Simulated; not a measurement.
# CaPd3O4: properties at the relaxed cell, part 4 of 4

Aim: for CaPd3O4, relax it again with other functionals.

DFT PBE, scalar-relativistic, plane waves, PAW. Steps at another level of theory say so in their titles or inputs.

## Step 5: Relaxing with r2SCAN

File input.yaml:

```yaml
crystal:
  lattice:
    - [5.8162907116, 0.0, 0.0]
    - [0.0, 5.8162907116, 0.0]
    - [0.0, 0.0, 5.8162907116]
  atoms:
    - { symbol: Ca, position: [0.0, 0.0, 0.0] }
    - { symbol: Ca, position: [0.5, 0.5, 0.5] }
    - { symbol: Pd, position: [0.25, 0.0, 0.5] }
    - { symbol: Pd, position: [0.5, 0.75, 0.0] }
    - { symbol: Pd, position: [0.75, 0.0, 0.5] }
    - { symbol: Pd, position: [0.5, 0.25, 0.0] }
    - { symbol: Pd, position: [0.0, 0.5, 0.75] }
    - { symbol: Pd, position: [0.0, 0.5, 0.25] }
    - { symbol: O, position: [0.25, 0.25, 0.25] }
    - { symbol: O, position: [0.25, 0.75, 0.75] }
    - { symbol: O, position: [0.75, 0.75, 0.25] }
    - { symbol: O, position: [0.75, 0.25, 0.75] }
    - { symbol: O, position: [0.75, 0.75, 0.75] }
    - { symbol: O, position: [0.75, 0.25, 0.25] }
    - { symbol: O, position: [0.25, 0.25, 0.75] }
    - { symbol: O, position: [0.25, 0.75, 0.25] }
basis:
  ecutwfc: 500
kpoints:
  mp_grid: { grid: [6, 6, 6] }
hamiltonian:
  xc: r2scan
scf:
  occupations: { method: gaussian, width: 0.1 }
output:
  forces: true
  stress: true
  eigenvalues: true
relax:
  adjacent_minimum: "off"
  f_tol: 0.005
  max_steps: 50
  cell: { stress_tol: 0.05 }
```

Started as:

```console
dft run input.yaml --threads 4 --pin off --max-ram 10240MiB --backend cpu --events-out ev --progress --plain --runs-dir out
```

The log of the run:

```text
Warning: RAYON_NUM_THREADS=4 ignored (pool sized by the plan → 4); use --threads N
Engine: dft, x86_64-unknown-linux-gnu
Pseudopotentials: kind: paw
Pseudopotential: Ca, paw, valence charge 10, recommended cutoff 500 eV (meta_gga), Ca.paw
Pseudopotential: Pd, paw, valence charge 18, recommended cutoff 500 eV (meta_gga), Pd.paw
Pseudopotential: O, paw, valence charge 6, recommended cutoff 500 eV (meta_gga), O.paw
Functional definition: r2SCAN
  parameter k0 = 0.174
  parameter k1 = 0.065
  parameter a1 = 4.9479
  exchange = r2scan_x(k0 = k0, k1 = k1, a1 = a1)
  correlation = r2scan_c
Crystal: 16 atoms, lattice volume = 196.761 Å³
Basis set: ecut = 500 eV, 4945 PW (Γ), exchange–correlation on 180×180×180 points (64 copies of the dense FFT grid, shifted against one another)
Bands: 106, of which v1, the nominal top of the filled ones, is band 88 counted from 1 (87 counted from 0)
Symmetry: 48 space group operations
Space group: Pm-3n (ITA 223), of the structure as read, at distance tolerance 5.8e-5 Å
k-points: 20 of 216
Non-local potential: Ca, projectors of the file, l = 0: 3, l = 1: 2, l = 2: 2
Non-local potential: Pd, projectors of the file, l = 0: 2, l = 1: 2, l = 2: 2, l = 3: 1
Non-local potential: O, projectors of the file, l = 0: 2, l = 1: 2, l = 2: 1
PAW form: soft (Blöchl's): semilocal exchange-correlation on the pseudo side does not see the compensation charge
PAW frozen core: Ca, regenerated for the run's functional (the file was generated under x = pbe(κ = 0.804, μ = 0.2195149727645171), c = pbe(β = 0.06672455060314922))
PAW frozen core: Pd, regenerated for the run's functional (the file was generated under x = pbe(κ = 0.804, μ = 0.2195149727645171), c = pbe(β = 0.06672455060314922))
PAW frozen core: O, regenerated for the run's functional (the file was generated under x = pbe(κ = 0.804, μ = 0.2195149727645171), c = pbe(β = 0.06672455060314922))
PAW one-centre angular grid: Ca, 302 points (default); XC on 160 Gauss nodes
PAW one-centre angular grid: Pd, 590 points (default); XC on 160 Gauss nodes
PAW one-centre angular grid: O, 302 points (default); XC on 160 Gauss nodes
Initial density: superposition of atomic densities (neutral atoms: chi_scale 0, normalization atom), corrected by the library's trained network
Initial wavefunctions: pseudopotential atomic-orbital guess
Functional: x = r2scan, c = r2scan; τ floored in thin density (d = 2e-4 eV/Å³)
SCF iter   1: F=—  HF=-50106.962440 eV  |F-HF|=—  |Δ(HF+E_count)|=         —  Δρ=1.36e-2  dr2=2.30e-1  dr2_τ=7.17e-1  ethr=1.77e-3  ⟨swp⟩=5.8  Hψ=7961  notcnv=0  defer=71
preconditioner: auto → Kerker (q_TF=auto, 2.678 Å⁻¹)  [metal: Δε(μ)=0.061 eV  Ē_g=11.927 eV  σ=0.100 eV  W_gap=0.31  n_scr=80 (ndim 8)  ℏωp=29.5 eV  f_vac=0.000  D(μ)=2.36/eV (n_scr^D=6)]
SCF iter   2: F=—  HF=-50107.214231 eV  |F-HF|=—  |Δ(HF+E_count)|=   2.52e-1  Δρ=7.09e-3  dr2=4.95e-2  dr2_τ=7.76e-3  ethr=1.31e-4  ⟨swp⟩=2.0  Hψ=3695  notcnv=0  defer=225
SCF iter   3: F=—  HF=-50107.211051 eV  |F-HF|=—  |Δ(HF+E_count)|=   3.18e-3  Δρ=2.24e-3  dr2=1.02e-2  dr2_τ=6.90e-4  ethr=2.81e-5  ⟨swp⟩=1.1  Hψ=1896  notcnv=0  defer=225
SCF iter   4: F=—  HF=-50107.209095 eV  |F-HF|=—  |Δ(HF+E_count)|=   1.96e-3  Δρ=6.29e-4  dr2=7.18e-4  dr2_τ=6.37e-5  ethr=5.77e-6  ⟨swp⟩=2.0  Hψ=2946  notcnv=0  defer=225
SCF iter   5: F=—  HF=-50107.209148 eV  |F-HF|=—  |Δ(HF+E_count)|=   5.25e-5  Δρ=2.02e-4  dr2=1.15e-4  dr2_τ=1.31e-5  ethr=4.08e-7  ⟨swp⟩=2.0  Hψ=2888  notcnv=0  defer=225
SCF iter   6: F=—  HF=-50107.209139 eV  |F-HF|=—  |Δ(HF+E_count)|=   8.59e-6  Δρ=7.79e-5  dr2=1.61e-5  dr2_τ=5.90e-7  ethr=6.52e-8  ⟨swp⟩=2.0  Hψ=3094  notcnv=0  defer=225
SCF iter   7: F=—  HF=-50107.208965 eV  |F-HF|=—  |Δ(HF+E_count)|=   1.74e-4  Δρ=3.37e-5  dr2=4.24e-6  dr2_τ=1.46e-7  ethr=9.15e-9  ⟨swp⟩=2.0  Hψ=2876  notcnv=0  defer=225
SCF iter   8: F=—  HF=-50107.208964 eV  |F-HF|=—  |Δ(HF+E_count)|=   8.22e-7  Δρ=1.33e-5  dr2=3.82e-7  dr2_τ=1.98e-8  ethr=2.41e-9  ⟨swp⟩=2.0  Hψ=3128  notcnv=0  defer=225
SCF iter   9: F=-50107.208964 eV  HF=-50107.208964 eV  |F-HF|=1.30e-9  |Δ(HF+E_count)|=   6.72e-9  Δρ=2.05e-6  dr2=8.94e-9  dr2_τ=7.99e-10  ethr=5.68e-11  ⟨swp⟩=10.8  Hψ=9659  notcnv=0
SCF 1 converged in 9 iterations: F = -50107.208964 eV  dr2 = 8.94e-9
relax step   1: F+E_penalty+E_count = -50107.20896378 eV  Δ(F+E_penalty+E_count) = +0.000e0 eV  max|allowed force component| = 2.963e-18 eV/Å  Δτ_max = 0.0000 Å  P = -4.848 GPa  Ω = 196.761 Å³  (9 SCF iters, dr2 threshold 1.00e-7 eV, accepted)
[... 13 lines left out ...]
relax step   2: F+E_penalty+E_count = -50107.29998850 eV  Δ(F+E_penalty+E_count) = -9.102e-2 eV  max|allowed force component| = 1.062e-17 eV/Å  Δτ_max = 0.0000 Å  P = -0.281 GPa  Ω = 191.566 Å³  energy of the carried Pulay correction = +5.932e-3 eV  (7 SCF iters, dr2 threshold 1.60e-6 eV, accepted)
[... 10 lines left out ...]
relax step   3: F+E_penalty+E_count = -50107.30060573 eV  Δ(F+E_penalty+E_count) = -6.172e-4 eV  max|allowed force component| = 1.731e-17 eV/Å  Δτ_max = 0.0000 Å  P = +0.016 GPa  Ω = 191.256 Å³  energy of the carried Pulay correction = +6.292e-3 eV  (6 SCF iters, dr2 threshold 1.97e-7 eV, accepted)
[... 11 lines left out ...]
relax step   4: F+E_penalty+E_count = -50107.29437389 eV  Δ(F+E_penalty+E_count) = +6.232e-3 eV  max|allowed force component| = 1.825e-17 eV/Å  Δτ_max = 0.0000 Å  P = +0.011 GPa  Ω = 191.256 Å³  stress off target by 1.10e-2 GPa  SCF on the basis re-selected at this cell (its energy is not comparable with the rows above)  (7 SCF iters)
basis re-selected at this cell: Δ(F+E_penalty+E_count) = +6.232e-3 eV, ΔP = -0.005 GPa vs the last step (what re-selecting the basis moved, of the pressure what is left beyond the Pulay correction that the steps carried, after the strain that the cell walked since its last selection, with what the two solves' SCF thresholds leave and, on support functions, any second-order correction that the steps lacked; it is no measure of the basis error at this ecutwfc). This SCF's stress stands 1.10e-2 GPa from its target on what of the cell is left free (relax.cell.stress_tol is 5.00e-2 GPa) and its largest allowed force component is 1.83e-17 eV/Å (relax.f_tol is 5.00e-3 eV/Å): within both
SCF converged after 7 iterations
Free energy (F): -50107.294374 eV
Harris-Foulkes:  -50107.294374 eV  (|F-HF|=7.28e-12)
Internal energy: -50107.282317 eV  (E = F + TS)
E sigma→0 (E₀):  -50107.288346 eV
Entropy (-TS):   -0.012057 eV (-0.754 meV/atom)
Fermi energy:    13.738716 eV
--- Per-component energies (eV) ---
  E_band       = -1625.388053
  E_kinetic    = 5041.060750
  E_local      = -16443.247230  (includes V_loc(G=0)·N_el)
  E_nonlocal   = 1815.036003
  E_hartree    = 6448.141119
  E_xc         = -1819.379616
  E_vxc        = -2620.411940  (∫ρ·V_xc dr)
  E_paw        = -25633.023603  (= ΣΔE_a)
  E_vpaw       = -2491.549766  (= ΣTr[D̂ρ^β])
  E_aug_tail   = 0.007749  (compensation charges beyond the density's cutoff)
  E_vtau       = 177.434141  (kinetic-family band-sum trace: ∫τ·v_τ [+ j·A + Jᵃ·Aᵃ] dr)
  E_ewald      = -19512.468111
  E_core_change = -3.409377  (= ΣΔE_core)
  E_smearing   = -0.012057  (= −TS)
  E_closure    = -0.000000  (closes the sum)
  Σ components = -50107.294374   (vs F -50107.294374, Δ=0.00e0)
--- Forces (eV/Å), atoms counted from 1 ---
  atom   1  Ca     0.00000000     0.00000000    -0.00000000
  atom   2  Ca     0.00000000     0.00000000     0.00000000
  atom   3  Pd     0.00000000     0.00000000    -0.00000000
  atom   4  Pd    -0.00000000    -0.00000000     0.00000000
  atom   5  Pd    -0.00000000    -0.00000000     0.00000000
  atom   6  Pd     0.00000000     0.00000000    -0.00000000
  atom   7  Pd    -0.00000000    -0.00000000    -0.00000000
  atom   8  Pd     0.00000000     0.00000000     0.00000000
  atom   9  O      0.00000000     0.00000000     0.00000000
  atom  10  O      0.00000000    -0.00000000    -0.00000000
  atom  11  O     -0.00000000    -0.00000000     0.00000000
  atom  12  O     -0.00000000     0.00000000    -0.00000000
  atom  13  O     -0.00000000    -0.00000000     0.00000000
  atom  14  O     -0.00000000    -0.00000000     0.00000000
  atom  15  O      0.00000000     0.00000000    -0.00000000
  atom  16  O      0.00000000    -0.00000000    -0.00000000
  max |Σ_I F_I| component: 5.64e-18 eV/Å
--- Stress (GPa, compression-positive) ---
        0.010981      -0.000000       0.000000
       -0.000000       0.010981      -0.000000
        0.000000      -0.000000       0.010981
  P = ⅓ Tr σ = 0.0110 GPa (0.110 kbar)
--- Band table (eV; the first three rows and the last of 20) ---
  k-point 0: bands = ["-73.5752", "-73.5735", "-73.5735", "-73.5643", "-73.5643", "-73.5643", "-38.6751", "-38.6751", "-38.6751", "-38.6571", "-38.6571", "-38.6571", "-38.6523", "-38.6523", "-38.6523", "-38.6471", "-38.6471", "-38.6471", "-38.1275", "-38.1275", "-38.1217", "-37.9918", "-37.9918", "-37.9918", "-27.6103", "-27.6075", "-8.1877", "-8.1877", "-8.1877", "-7.8343", "-7.8343", "-7.8343", "-6.9615", "-6.0826", "-6.0099", "-6.0099", "-6.0099", "-5.7770", "-5.7770", "-5.7770", "6.1699", "6.1699", "6.6245", "6.9236", "6.9236", "6.9236", "7.0313", "7.0313", "7.4323", "7.4323", "7.4323", "7.5670", "7.5670", "7.5670", "8.7073", "8.7073", "8.7073", "9.4753", "9.4943", "9.4943", "9.8433", "9.8433", "9.8433", "10.3891", "10.3891", "10.3891", "10.5514", "10.5514", "10.5514", "10.8498", "10.8498", "10.8498", "10.8938", "10.8938", "11.1294", "11.5936", "11.5936", "11.5936", "12.4737", "12.4737", "12.4737", "12.5566", "12.5566", "12.5566", "12.8297", "12.9284", "13.8240", "13.8240", "13.8240", "15.6994", "15.6994", "15.6994", "16.3278", "16.3278", "16.5446", "16.6114", "16.6114", "19.6490", "19.6490", "19.8799", "19.8799", "19.8799", "20.5646", "20.9266", "20.9266", "20.9266"]
[... 3 lines left out ...]
--- Relaxed structure (3 steps of the walk, 3 accepted, 1 SCFs on fresh bases) ---
  F+E_penalty+E_count = -50107.29437389 eV   max|allowed force component| = 1.825e-17 eV/Å   (the final SCF, on the basis selected at the relaxed cell)
  cell:  # Å, volume = 191.2558 Å³
    - [5.761535061743984, 2.246918268451775e-34, -2.407412430484045e-34]
    - [7.543225615516673e-34, 5.761535061743984, 0.0]
    - [1.4444474582904267e-34, -1.2839532962581572e-34, 5.761535061743984]
  atoms:
    - { symbol: Ca, position: [-3.9841392251927864e-36, 7.948472279736153e-35, 2.0933909753743768e-35] }
    - { symbol: Ca, position: [0.5, 0.5, 0.5] }
    - { symbol: Pd, position: [0.25, -1.4377663061221584e-35, 0.5] }
    - { symbol: Pd, position: [0.5, 0.7499999999999999, -1.2157216174810457e-35] }
    - { symbol: Pd, position: [0.7499999999999999, 1.804517302773318e-35, 0.5] }
    - { symbol: Pd, position: [0.5, 0.25, -8.018130716646017e-36] }
    - { symbol: Pd, position: [1.4296821548366816e-35, 0.5, 0.7499999999999999] }
    - { symbol: Pd, position: [-2.847372818599904e-35, 0.5, 0.25] }
    - { symbol: O, position: [0.25, 0.25, 0.25] }
    - { symbol: O, position: [0.25, 0.7499999999999999, 0.7499999999999999] }
    - { symbol: O, position: [0.7499999999999999, 0.7499999999999999, 0.25] }
    - { symbol: O, position: [0.7499999999999999, 0.25, 0.7499999999999999] }
    - { symbol: O, position: [0.7499999999999999, 0.7499999999999999, 0.7499999999999999] }
    - { symbol: O, position: [0.7499999999999999, 0.25, 0.25] }
    - { symbol: O, position: [0.25, 0.25, 0.7499999999999999] }
    - { symbol: O, position: [0.25, 0.7499999999999999, 0.25] }
```

It took 21 s on 4 threads of AMD EPYC 9R45 (Zen 5), shared host; peak memory 1.4 GiB.

The steps of the relaxation:

```csv
step,E - E(step 1) (eV/cell),largest force component (eV/Å),pressure (GPa),volume (Å³)
1,0.0000,0.0000,-4.85,196.76
2,-0.0910,0.0000,-0.28,191.57
3,-0.0916,0.0000,0.02,191.26
4,-0.0854,0.0000,0.01,191.26
```

Step 1 is the start. Step 4 repeats the geometry before it on a plane-wave basis chosen anew for that cell, so its energy need not be comparable with the rows above.

|  | before | after | change |
| --- | --- | --- | --- |
| a (Å) | 5.816 | 5.762 | -0.9 % |
| b (Å) | 5.816 | 5.762 | -0.9 % |
| c (Å) | 5.816 | 5.762 | -0.9 % |
| volume (Å³/atom) | 12.30 | 11.95 | -2.8 % |
| shortest distance (Å) | 2.056 | 2.037 | -0.9 % |
| space group (0.01 Å) | Pm-3n | Pm-3n | same |

Forces and stress were held to the start's 48 operations: a distortion of lower symmetry was not tested.

## Step 6: Relaxed cells side by side

Lengths are those of the vectors of the cell that was run.

| functional | a (Å) | b (Å) | c (Å) | volume (Å³/atom) | against the listed cell | gap on the mesh (eV) |
| --- | --- | --- | --- | --- | --- | --- |
| PBE | 5.816 | 5.816 | 5.816 | 12.30 | +3.7 % | 0.00 |
| PBEsol | 5.726 | 5.726 | 5.726 | 11.74 | -1.1 % | 0.00 |
| PBE+D3(BJ) | 5.768 | 5.768 | 5.768 | 11.99 | +1.1 % | 0.00 |
| LDA | 5.665 | 5.665 | 5.665 | 11.36 | -4.2 % | 0.00 |
| r2SCAN | 5.762 | 5.762 | 5.762 | 11.95 | +0.8 % | 0.00 |

## Step 7: Conclusions

What follows sums up all 4 parts.

The volumes rise in the order LDA, PBEsol, r2SCAN, PBE+D3(BJ), PBE, over 8.2 %. r2SCAN comes nearest to the reported cell (+0.8 %).
